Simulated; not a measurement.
# HfS3: rattled cells

This session takes HfS3 and sets out to see what random moves of the atoms cost.

Program: an electronic-structure code. Level of theory: DFT PBEsol, scalar-relativistic, plane waves, PAW. These are calculated values, not measurements.

1 further run of the same task is left out (set aside as unsound or not needed).

## Step 1: The system as given

The structure is monoclinic, space group P2_1/m (No. 11). Conventional cell: a = 5.039 Å, b = 3.568 Å, c = 9.079 Å, α = 90.00°, β = 97.09°, γ = 90.00°. Hf (site symmetry m) is surrounded by 8 S at 2.57 to 2.67 Å. S (site symmetry m) has 1 S at 2.09 Å and 2 Hf at 2.58 Å as nearest neighbours. Around S (site symmetry m) lie 4 Hf at 2.57 to 2.67 Å.

Coordinates:

```
CELL_PARAMETERS angstrom
5.03894 0.00000 0.01776
0.00000 3.56800 0.00000
-1.15211 0.00000 9.00592
ATOMIC_POSITIONS crystal
Hf 0.28388 0.75000 0.65263
Hf 0.71612 0.25000 0.34737
S 0.88567 0.75000 0.17656
S 0.11433 0.25000 0.82344
S 0.23816 0.25000 0.44667
S 0.76184 0.75000 0.55333
S 0.52946 0.25000 0.82375
S 0.47054 0.75000 0.17625
```

It goes back to an entry of the Materials Project.

It is the result of an earlier relaxation at this level (volume 20.25 Å³/atom; gap on the mesh: 0.89 eV).

## Step 2: The reference: the undisturbed cell on the scan's mesh

Contents of input.yaml:

```yaml
crystal:
  lattice:
    - [5.0389387054, 0.0, 0.0177600529]
    - [0.0, 3.5680042011, 0.0]
    - [-1.152108055, 0.0, 9.0059163061]
  atoms:
    - { symbol: Hf, position: [0.2838760623, 0.75, 0.6526329079] }
    - { symbol: Hf, position: [0.7161239377, 0.25, 0.3473670921] }
    - { symbol: S, position: [0.88567241, 0.75, 0.1765573108] }
    - { symbol: S, position: [0.11432759, 0.25, 0.8234426892] }
    - { symbol: S, position: [0.2381557431, 0.25, 0.446670725] }
    - { symbol: S, position: [0.7618442569, 0.75, 0.553329275] }
    - { symbol: S, position: [0.5294644447, 0.25, 0.8237465051] }
    - { symbol: S, position: [0.4705355553, 0.75, 0.1762534949] }
basis:
  ecutwfc: 420
kpoints:
  mp_grid: { grid: [6, 8, 4] }
hamiltonian:
  xc: pbesol
scf:
  occupations: { method: gaussian, width: 0.05 }
output:
  forces: true
  stress: true
  eigenvalues: true
  write_density: true
  write_potential: true
  elf: true
  volumetric_format: npy
```

Run with:

```console
dft run input.yaml --threads 2 --pin off --max-ram 5120MiB --backend cpu --events-out ev --progress --plain --runs-dir out
```

Log (excerpt; [...] marks lines left out):

```text
Warning: RAYON_NUM_THREADS=2 ignored (pool sized by the plan → 2); use --threads N
[...]
Pseudopotentials: kind: paw
Pseudopotential: Hf, paw, valence charge 26, recommended cutoff 420 eV (normal), Hf.paw
Pseudopotential: S, paw, valence charge 6, recommended cutoff 420 eV (normal), S.paw
Functional definition: PBEsol
[...]
Crystal: 8 atoms, lattice volume = 161.990 Å³
Basis set: ecut = 420 eV, 3157 PW (Γ), exchange–correlation on 72×48×128 points (8 copies of the dense FFT grid, shifted against one another)
Bands: 53, of which v1, the nominal top of the filled ones, is band 44 counted from 1 (43 counted from 0)
Symmetry: 4 space group operations
Space group: P21/m (ITA 11), of the structure as read, at distance tolerance 5.5e-5 Å
[...]
E sigma→0 (E₀):  -36515.438937 eV
Fermi energy:    9.718338 eV
[...]
--- Forces (eV/Å), atoms counted from 1 ---
  atom   1  Hf     0.00155211     0.00000000    -0.00304267
  atom   2  Hf    -0.00155211    -0.00000000     0.00304267
  atom   3  S      0.00125634     0.00000000    -0.00149070
  atom   4  S     -0.00125634    -0.00000000     0.00149070
  atom   5  S      0.00009727    -0.00000000     0.00116938
  atom   6  S     -0.00009727     0.00000000    -0.00116938
  atom   7  S      0.00171237     0.00000000     0.00014265
  atom   8  S     -0.00171237    -0.00000000    -0.00014265
[...]
--- Stress (GPa, compression-positive) ---
        0.004156      -0.000000      -0.004529
       -0.000000       0.002551       0.000000
       -0.004529       0.000000      -0.000937
  P = ⅓ Tr σ = 0.0019 GPa (0.019 kbar)
--- Band table (eV; the first three rows and the last of 70) ---
[...]
```

Wall time 25 s (2 threads of Arm Neoverse V1, shared host); peak memory 0.69 GiB.

Density in a lattice plane of the grid's cell (edges 5.04 and 9.08 Å, at 0.250 of the third edge), which holds Hf and S.

Ten even steps from ' ' (0.01 e/Å³) to '@' (32.14 e/Å³):
```
                            
                            
                            
                            
                            
                            
                            
                            
                            
                            
                            
                  ..--::    
                ..++@@**..  
                  --==::    
                            
                            
                            
                            
                            
                            
```
Columns run along the first of these edges and rows up along the second, over one cell in 14 and 20 even steps from the bottom left corner. Atoms in the plane (fractional): Hf at (0.72, 0.35), S at (0.11, 0.82), S at (0.24, 0.45), S at (0.53, 0.82).

ELF in the same plane.

Ten even steps from '0' (0.01) to '9' (0.94):
```
89974248997202
99986679998316
94157761388328
72157741277227
88875588884016
78742478741003
12211122100000
01245420000000
14788751001100
37866773100001
69601784113211
69857982378851
38999841688871
13554201588840
00000000134210
00000011000011
00000001000010
00000000000000
00000000000000
13420001221000
```
Columns run along the first of these edges and rows up along the second, over one cell in 14 and 20 even steps from the bottom left corner. Atoms in the plane (fractional): Hf at (0.72, 0.35), S at (0.11, 0.82), S at (0.24, 0.45), S at (0.53, 0.82).

Both are smooth fields of the valence electrons: close to the nuclei they are not physical.

Outside the cores ELF peaks at 0.95 beside S, off the lines to its neighbours, 0.9 Å from S; 0.91 in the shell around S, 0.8 Å from S; 0.90 on the S–Hf line, 0.9 Å from S.

The reference gives a free energy of -36515.4389 eV, pressure 0.00 GPa, largest force 0.003 eV/Å and gap on the mesh 0.89 eV.

## Step 3: The scan: rattled cells

All atoms are moved at random with no net shift, in some cells together with a random strain.

## Step 4: rms move = 0.051 Å

Contents of input.yaml:

```yaml
crystal:
  lattice:
    - [5.3091436458, -0.1446456034, 0.0392900675]
    - [-0.1023325809, 3.6393757446, -0.0252543119]
    - [-1.1757049324, -0.0307006444, 9.0901187527]
  atoms:
    - { symbol: Hf, position: [0.2839483186, 0.7505052365, 0.650207317] }
    - { symbol: Hf, position: [0.7134692486, 0.252764138, 0.34013478] }
    - { symbol: S, position: [0.8923078967, 0.7474527941, 0.183468771] }
    - { symbol: S, position: [0.1080506338, 0.2587247955, 0.8269302209] }
    - { symbol: S, position: [0.2463612218, 0.2550580655, 0.4455105319] }
    - { symbol: S, position: [0.7582235816, 0.7531489213, 0.5523746031] }
    - { symbol: S, position: [0.5242994164, 0.2351706659, 0.8215194558] }
    - { symbol: S, position: [0.4733396824, 0.7471753831, 0.1798543203] }
basis:
  ecutwfc: 420
kpoints:
  mp_grid: { grid: [6, 8, 4] }
hamiltonian:
  xc: pbesol
scf:
  occupations: { method: gaussian, width: 0.05 }
output:
  forces: true
  stress: true
  eigenvalues: true
```

Run with:

```console
dft run input.yaml --threads 2 --pin off --max-ram 5120MiB --backend cpu --events-out ev --progress --plain --runs-dir out
```

Log (excerpt; [...] marks lines left out):

```text
Warning: RAYON_NUM_THREADS=2 ignored (pool sized by the plan → 2); use --threads N
[...]
[... 4 set-up lines as earlier in the session ...]
[...]
Crystal: 8 atoms, lattice volume = 175.664 Å³
[...]
  atom   5  S     -0.27571867    -0.19287326     0.06079033
  atom   6  S      0.17926002     0.04424913    -0.39645721
  atom   7  S     -1.40685865     0.33073275    -0.28979270
  atom   8  S      1.22869332    -0.22647408    -0.10718168
[...]
--- Stress (GPa, compression-positive) ---
      -11.474600       2.613836       0.400053
        2.613836      -4.950670       0.983745
        0.400053       0.983745      -3.494011
  P = ⅓ Tr σ = -6.6398 GPa (-66.398 kbar)
--- Band table (eV; the first three rows and the last of 100) ---
[...]
```

Wall time 58 s (2 threads of Arm Neoverse V1, shared host); peak memory 0.84 GiB.

## Step 5: Changing settings: mp_grid.grid [4, 5, 3], n_extra_bands 16

Changes to input.yaml since step 4:

```diff
@@ -17,3 +17,3 @@
 kpoints:
-  mp_grid: { grid: [6, 8, 4] }
+  mp_grid: { grid: [4, 5, 3] }
 hamiltonian:
@@ -22,5 +22,6 @@
   occupations: { method: gaussian, width: 0.05 }
+  n_extra_bands: 16
 output:
   forces: true
+  eigenvalues: true
   stress: true
-  eigenvalues: true
```

Run with:

```console
dft run input.yaml --threads 2 --pin off --max-ram 5120MiB --backend cpu --events-out ev --progress --plain --runs-dir out
```

Log (excerpt; [...] marks lines left out):

```text
Warning: RAYON_NUM_THREADS=2 ignored (pool sized by the plan → 2); use --threads N
scf.n_extra_bands = 16 over 44 filled bands (N_el = 88.0): the run solves 60 bands
[...]
[... 4 set-up lines as earlier in the session ...]
[...]
Crystal: 8 atoms, lattice volume = 175.664 Å³
[...]
  atom   5  S     -0.27373301    -0.19393820     0.05901729
  atom   6  S      0.17877130     0.04452333    -0.39847250
  atom   7  S     -1.41745281     0.32312515    -0.29541653
  atom   8  S      1.23062551    -0.22471192    -0.09704405
[...]
--- Stress (GPa, compression-positive) ---
      -11.418112       2.591163       0.404279
        2.591163      -4.829331       0.979954
        0.404279       0.979955      -3.563176
  P = ⅓ Tr σ = -6.6035 GPa (-66.035 kbar)
--- Band table (eV; the first three rows and the last of 31) ---
[...]
```

Wall time 20 s (2 threads of Arm Neoverse V1, shared host); peak memory 0.54 GiB.

| run | ending | energy change | pressure (GPa) | gap (eV) | force (eV/Å) | cycles | time |
| --- | --- | --- | --- | --- | --- | --- | --- |
| step 4 | converged | 0 | -6.6 | 0.47 | 1.83 | 9 | 58 s |
| variant | converged | +1.9 meV/atom | -6.6 | 0.48 | 1.84 | 9 | 20 s |

Changing the k-point mesh and band count moves the energy by +1.9 meV/atom. Sampling errors of the energy have no fixed sign. Cost: 20 s against 58 s.

## Step 6: Point rms move = 0.198 Å

Contents of input.yaml:

```yaml
crystal:
  lattice:
    - [5.1343286951, -0.0633135133, 0.0366513742]
    - [-0.0445576309, 3.5777080638, -0.0776861745]
    - [-1.1381825547, -0.181698211, 8.4464776944]
  atoms:
    - { symbol: Hf, position: [0.3244414408, 0.7530622183, 0.6697541563] }
    - { symbol: Hf, position: [0.7234263617, 0.259257622, 0.3265880667] }
    - { symbol: S, position: [0.8494619334, 0.7480668736, 0.1880092636] }
    - { symbol: S, position: [0.1282101479, 0.2851602657, 0.8213069978] }
    - { symbol: S, position: [0.2497935971, 0.2369471176, 0.430360567] }
    - { symbol: S, position: [0.7549477449, 0.7588394779, 0.5546020082] }
    - { symbol: S, position: [0.5170546789, 0.1859448828, 0.8133102593] }
    - { symbol: S, position: [0.4526640953, 0.7727215422, 0.1960686811] }
basis:
  ecutwfc: 420
kpoints:
  mp_grid: { grid: [6, 8, 4] }
hamiltonian:
  xc: pbesol
scf:
  occupations: { method: gaussian, width: 0.05 }
output:
  forces: true
  stress: true
  eigenvalues: true
```

Run with:

```console
dft run input.yaml --threads 2 --pin off --max-ram 5120MiB --backend cpu --events-out ev --progress --plain --runs-dir out
```

Log (excerpt; [...] marks lines left out):

```text
[...]
SCF converged after 9 iterations
Free energy (F): -36512.042191 eV
[...]
E sigma→0 (E₀):  -36512.042191 eV
Fermi energy:    10.714681 eV
[...]
--- Forces (eV/Å), atoms counted from 1 ---
  atom   1  Hf    -4.22319246    -4.70576136    -7.20919383
  atom   2  Hf    -1.69378405     0.50879989     5.51852607
  atom   3  S      3.59681995    -0.04201714    -4.23958914
[...]
  atom   5  S     -0.58640458    -0.03966087     0.94924065
  atom   6  S      1.17834720     0.10487483     0.36044828
  atom   7  S      4.49882306     5.61879019     5.38750342
  atom   8  S     -1.50143081    -1.04178802    -1.94140673
[...]
--- Stress (GPa, compression-positive) ---
        9.971971       7.078445       0.255832
        7.078445      21.204810       9.152628
        0.255832       9.152628      15.264350
  P = ⅓ Tr σ = 15.4804 GPa (154.804 kbar)
--- Band table (eV; the first three rows and the last of 100) ---
[...]
```

Wall time 51 s (2 threads of Arm Neoverse V1, shared host); peak memory 0.78 GiB.

## Step 7: Changing settings: same input

Changes to input.yaml since step 6:

```diff
@@ -24,3 +24,3 @@
   forces: true
+  eigenvalues: true
   stress: true
-  eigenvalues: true
```

Run with:

```console
dft run input.yaml --threads 2 --pin off --max-ram 5120MiB --backend cpu --events-out ev --progress --plain --runs-dir out
```

Log:

```text
Warning: RAYON_NUM_THREADS=2 ignored (pool sized by the plan → 2); use --threads N
Engine: dft, aarch64-unknown-linux-gnu
[... 4 set-up lines as earlier in the session ...]
  exchange = pbesol_x
  correlation = pbesol_c
Crystal: 8 atoms, lattice volume = 155.202 Å³
Basis set: ecut = 420 eV, 3037 PW (Γ), exchange–correlation on 72×48×120 points (8 copies of the dense FFT grid, shifted against one another)
Bands: 53, of which v1, the nominal top of the filled ones, is band 44 counted from 1 (43 counted from 0)
Symmetry: 1 space group operations
Space group: P1 (ITA 1), of the structure as read, at distance tolerance 5.4e-5 Å
k-points: 100 of 192 (time reversal used)
Non-local potential: Hf, projectors of the file, l = 0: 3, l = 1: 2, l = 2: 2, l = 3: 3
Non-local potential: S, projectors of the file, l = 0: 2, l = 1: 2, l = 2: 2
PAW form: soft (Blöchl's): semilocal exchange-correlation on the pseudo side does not see the compensation charge
PAW frozen core: Hf, regenerated for the run's functional, and the local potential with it (the file was generated under x = pbe(κ = 0.804, μ = 0.2195149727645171), c = pbe(β = 0.06672455060314922))
PAW frozen core: S, regenerated for the run's functional, and the local potential with it (the file was generated under x = pbe(κ = 0.804, μ = 0.2195149727645171), c = pbe(β = 0.06672455060314922))
PAW one-centre angular grid: Hf, 590 points (default); XC on 64 Gauss nodes
PAW one-centre angular grid: S, 110 points (default); XC on 64 Gauss nodes
Initial density: superposition of atomic densities (neutral atoms: chi_scale 0, normalization atom), corrected by the library's trained network
Initial wavefunctions: pseudopotential atomic-orbital guess
Functional: x = pbesol(κ = 0.804, μ = 0.12345679012345678), c = pbesol(β = 0.046)
SCF iter   1: F=—  HF=-36512.060002 eV  |F-HF|=—  |Δ(HF+E_count)|=         —  Δρ=6.40e-3  dr2=8.35e-2  ethr=1.77e-3  ⟨swp⟩=6.3  Hψ=21844  notcnv=0  defer=6
preconditioner: auto → Resta (q_TF=auto, 2.482 Å⁻¹)  ε∞=5.9  [insulator: Δε(μ)=0.787 eV  Ē_g=11.421 eV  σ=0.050 eV  W_gap=1.00  n_scr=42 (ndim 8)  ℏωp=25.3 eV  f_vac=0.059  D(μ)=0.00/eV (n_scr^D=0)  ε∞_Penn≈5.9]
SCF iter   2: F=—  HF=-36512.042585 eV  |F-HF|=—  |Δ(HF+E_count)|=   1.74e-2  Δρ=3.09e-3  dr2=1.59e-2  ethr=9.49e-5  ⟨swp⟩=2.4  Hψ=8620  notcnv=0  defer=292
SCF iter   3: F=—  HF=-36512.042269 eV  |F-HF|=—  |Δ(HF+E_count)|=   3.17e-4  Δρ=7.48e-4  dr2=1.04e-3  ethr=1.81e-5  ⟨swp⟩=2.0  Hψ=8674  notcnv=0  defer=192
automatic band count: iteration 3 solves 52 bands in place of 53: the levels show a gap, and the empty bands left out lie too high to hold charge; the band table lists the bands solved (type scf.n_extra_bands for more)
SCF iter   4: F=—  HF=-36512.042492 eV  |F-HF|=—  |Δ(HF+E_count)|=   2.24e-4  Δρ=3.49e-4  dr2=2.09e-4  ethr=1.18e-6  ⟨swp⟩=2.0  Hψ=9407  notcnv=0  defer=192
SCF iter   5: F=—  HF=-36512.042192 eV  |F-HF|=—  |Δ(HF+E_count)|=   3.00e-4  Δρ=1.38e-4  dr2=2.96e-5  ethr=2.37e-7  ⟨swp⟩=2.0  Hψ=9405  notcnv=0  defer=192
SCF iter   6: F=—  HF=-36512.042190 eV  |F-HF|=—  |Δ(HF+E_count)|=   2.61e-6  Δρ=3.73e-5  dr2=3.54e-6  ethr=3.37e-8  ⟨swp⟩=2.0  Hψ=8281  notcnv=0  defer=192
SCF iter   7: F=—  HF=-36512.042190 eV  |F-HF|=—  |Δ(HF+E_count)|=   5.19e-7  Δρ=1.00e-5  dr2=2.58e-7  ethr=4.02e-9  ⟨swp⟩=2.0  Hψ=8126  notcnv=0  defer=192
SCF iter   8: F=—  HF=-36512.042191 eV  |F-HF|=—  |Δ(HF+E_count)|=   2.14e-7  Δρ=5.35e-6  dr2=7.63e-8  ethr=1.14e-10  ⟨swp⟩=9.0  Hψ=21394  notcnv=0
SCF iter   9: F=-36512.042191 eV  HF=-36512.042191 eV  |F-HF|=3.01e-8  |Δ(HF+E_count)|=   1.18e-8  Δρ=3.21e-6  dr2=2.52e-8  ethr=8.67e-11  ⟨swp⟩=4.4  Hψ=18376  notcnv=0
SCF 1 converged in 9 iterations: F = -36512.042191 eV  dr2 = 2.52e-8
SCF converged after 9 iterations
Free energy (F): -36512.042191 eV
Harris-Foulkes:  -36512.042191 eV  (|F-HF|=3.01e-8)
Internal energy: -36512.042191 eV  (E = F + TS)
E sigma→0 (E₀):  -36512.042191 eV
Fermi energy:    10.714681 eV
--- Per-component energies (eV) ---
  E_band       = -300.461013
  E_kinetic    = 1512.698345
  E_local      = -17255.746256  (includes V_loc(G=0)·N_el)
  E_nonlocal   = -2300.351775
  E_hartree    = 8003.200020
  E_xc         = -1181.288929
  E_vxc        = -1068.158459  (∫ρ·V_xc dr)
  E_paw        = -17122.435981  (= ΣΔE_a)
  E_vpaw       = 2804.699008  (= ΣTr[D̂ρ^β])
  E_aug_tail   = 0.000007  (compensation charges beyond the density's cutoff)
  E_ewald      = -8170.991500
  E_core_change = 2.873879  (= ΣΔE_core)
  E_smearing   = -0.000000  (= −TS)
  E_closure    = -0.000000  (closes the sum)
  Σ components = -36512.042191   (vs F -36512.042191, Δ=0.00e0)
--- Forces (eV/Å), atoms counted from 1 ---
  atom   1  Hf    -4.22319246    -4.70576136    -7.20919383
  atom   2  Hf    -1.69378405     0.50879989     5.51852607
  atom   3  S      3.59681995    -0.04201714    -4.23958914
  atom   4  S     -1.26917940    -0.40324126     1.17444754
  atom   5  S     -0.58640458    -0.03966087     0.94924065
  atom   6  S      1.17834720     0.10487483     0.36044828
  atom   7  S      4.49882306     5.61879019     5.38750342
  atom   8  S     -1.50143081    -1.04178802    -1.94140673
  max |Σ_I F_I| component: 2.37e-5 eV/Å
--- Stress (GPa, compression-positive) ---
        9.971971       7.078445       0.255832
        7.078445      21.204810       9.152628
        0.255832       9.152628      15.264350
  P = ⅓ Tr σ = 15.4804 GPa (154.804 kbar)
--- Band table (eV; the first three rows and the last of 100) ---
  k-point 0: bands = ["-51.4550", "-51.3240", "-20.5535", "-20.2525", "-20.2517", "-20.2364", "-20.1414", "-20.0241", "-6.1158", "-5.8153", "-2.5486", "-1.5982", "-1.5291", "-1.4149", "-1.3990", "-1.3884", "-1.3693", "-1.3640", "-1.3331", "-1.3004", "-1.2903", "-1.2653", "-1.2504", "-1.2377", "-1.2028", "-1.1508", "-0.5735", "-0.4551", "3.2386", "3.9031", "4.5381", "4.7611", "5.4027", "5.5799", "5.7573", "7.7205", "7.7655", "8.1279", "8.3005", "8.6367", "9.0142", "9.5877", "10.0364", "10.3310", "11.9920", "12.3980", "13.1898", "13.3292", "13.5300", "13.8255", "14.3577", "14.4653"]
  k-point 1: bands = ["-51.4550", "-51.3240", "-20.5535", "-20.2525", "-20.2516", "-20.2365", "-20.1414", "-20.0241", "-6.0784", "-5.8596", "-2.5377", "-1.5978", "-1.5282", "-1.4165", "-1.3994", "-1.3869", "-1.3682", "-1.3640", "-1.3331", "-1.2995", "-1.2903", "-1.2648", "-1.2491", "-1.2377", "-1.2027", "-1.1500", "-0.5712", "-0.4576", "3.3232", "3.8906", "4.0513", "5.1644", "5.4248", "5.5454", "5.8150", "7.7228", "7.8378", "8.1291", "8.3109", "8.6901", "8.8875", "9.5627", "10.0537", "10.3094", "11.8727", "12.3519", "13.1997", "13.3064", "13.6072", "13.8175", "14.3214", "14.4222"]
  k-point 2: bands = ["-51.4550", "-51.3240", "-20.5535", "-20.2524", "-20.2516", "-20.2366", "-20.1414", "-20.0241", "-6.0105", "-5.9342", "-2.5268", "-1.5975", "-1.5273", "-1.4179", "-1.3997", "-1.3859", "-1.3671", "-1.3640", "-1.3331", "-1.2987", "-1.2902", "-1.2643", "-1.2477", "-1.2377", "-1.2027", "-1.1492", "-0.5688", "-0.4600", "3.5306", "3.6551", "3.8814", "5.3381", "5.4462", "5.5011", "5.8956", "7.7252", "7.9379", "8.1451", "8.3181", "8.6461", "8.8474", "9.4999", "10.0749", "10.2877", "11.7850", "12.2910", "13.1994", "13.2891", "13.6625", "13.8411", "14.3139", "14.3449"]
  k-point 99: bands = ["-51.4498", "-51.3184", "-20.6952", "-20.5273", "-20.2993", "-20.1905", "-20.1204", "-20.0003", "-5.2054", "-5.0965", "-1.8501", "-1.8186", "-1.6681", "-1.5530", "-1.4169", "-1.3898", "-1.3671", "-1.3561", "-1.3228", "-1.3170", "-1.3040", "-1.2612", "-1.2386", "-1.2337", "-1.1793", "-1.1635", "-0.9445", "-0.9099", "3.9226", "4.0572", "5.2865", "5.6637", "5.8574", "5.9982", "6.3187", "6.4009", "6.4748", "7.0202", "7.6959", "7.7437", "8.4290", "8.5100", "8.7343", "8.9605", "11.1996", "11.5759", "12.7768", "13.0000", "13.3536", "13.9629", "14.2972", "14.8441"]
```

Wall time 50 s (2 threads of Arm Neoverse V1, shared host); peak memory 0.78 GiB.

| run | ending | energy change | pressure (GPa) | gap (eV) | force (eV/Å) | cycles | time |
| --- | --- | --- | --- | --- | --- | --- | --- |
| step 6 | converged | 0 | 15.5 | 0.77 | 9.59 | 9 | 51 s |
| variant | converged | 0.0 meV/atom | 15.5 | 0.77 | 9.59 | 9 | 50 s |

Energy and cycle count are those of the reference, so the change (incidental keys) left the result and the number of cycles as they were.

## Step 8: rms move = 0.536 Å

Contents of input.yaml:

```yaml
crystal:
  lattice:
    - [5.0389387054, 0.0, 0.0177600529]
    - [0.0, 3.5680042011, 0.0]
    - [-1.152108055, 0.0, 9.0059163061]
  atoms:
    - { symbol: Hf, position: [0.3216621299, 0.6263130382, 0.651161572] }
    - { symbol: Hf, position: [0.7040297583, 0.3684824543, 0.3941727455] }
    - { symbol: S, position: [0.7796782892, 0.7997712552, 0.1648569794] }
    - { symbol: S, position: [0.1028332908, 0.2106131177, 0.8350839075] }
    - { symbol: S, position: [0.2570716871, 0.0826207684, 0.4837683467] }
    - { symbol: S, position: [0.7444141345, 0.7786318067, 0.5300315086] }
    - { symbol: S, position: [0.6619492696, 0.3322990798, 0.815955402] }
    - { symbol: S, position: [0.4283614406, 0.8012684798, 0.1249695383] }
basis:
  ecutwfc: 420
kpoints:
  mp_grid: { grid: [6, 8, 4] }
hamiltonian:
  xc: pbesol
scf:
  occupations: { method: gaussian, width: 0.05 }
output:
  forces: true
  stress: true
  eigenvalues: true
```

Run with:

```console
dft run input.yaml --threads 2 --pin off --max-ram 5120MiB --backend cpu --events-out ev --progress --plain --runs-dir out
```

Log (excerpt; [...] marks lines left out):

```text
Warning: RAYON_NUM_THREADS=2 ignored (pool sized by the plan → 2); use --threads N
[...]
[... 4 set-up lines as earlier in the session ...]
[...]
Crystal: 8 atoms, lattice volume = 161.990 Å³
[...]
  atom   5  S     -0.90860011     4.79913189    -4.69156618
  atom   6  S      1.49062011    10.23286370    10.77465782
  atom   7  S     -0.09076619    -1.03069652     0.88697420
  atom   8  S     -8.57814500    -0.29221021    -0.69280500
[...]
--- Stress (GPa, compression-positive) ---
       15.264262      -0.348910       2.637564
       -0.348910      20.688988       9.058738
        2.637564       9.058738      16.296450
  P = ⅓ Tr σ = 17.4166 GPa (174.166 kbar)
--- Band table (eV; the first three rows and the last of 100) ---
[...]
```

It took 47 s on 2 threads of Arm Neoverse V1, shared host; peak memory 0.79 GiB.

(Continued in part 2 of 2.)
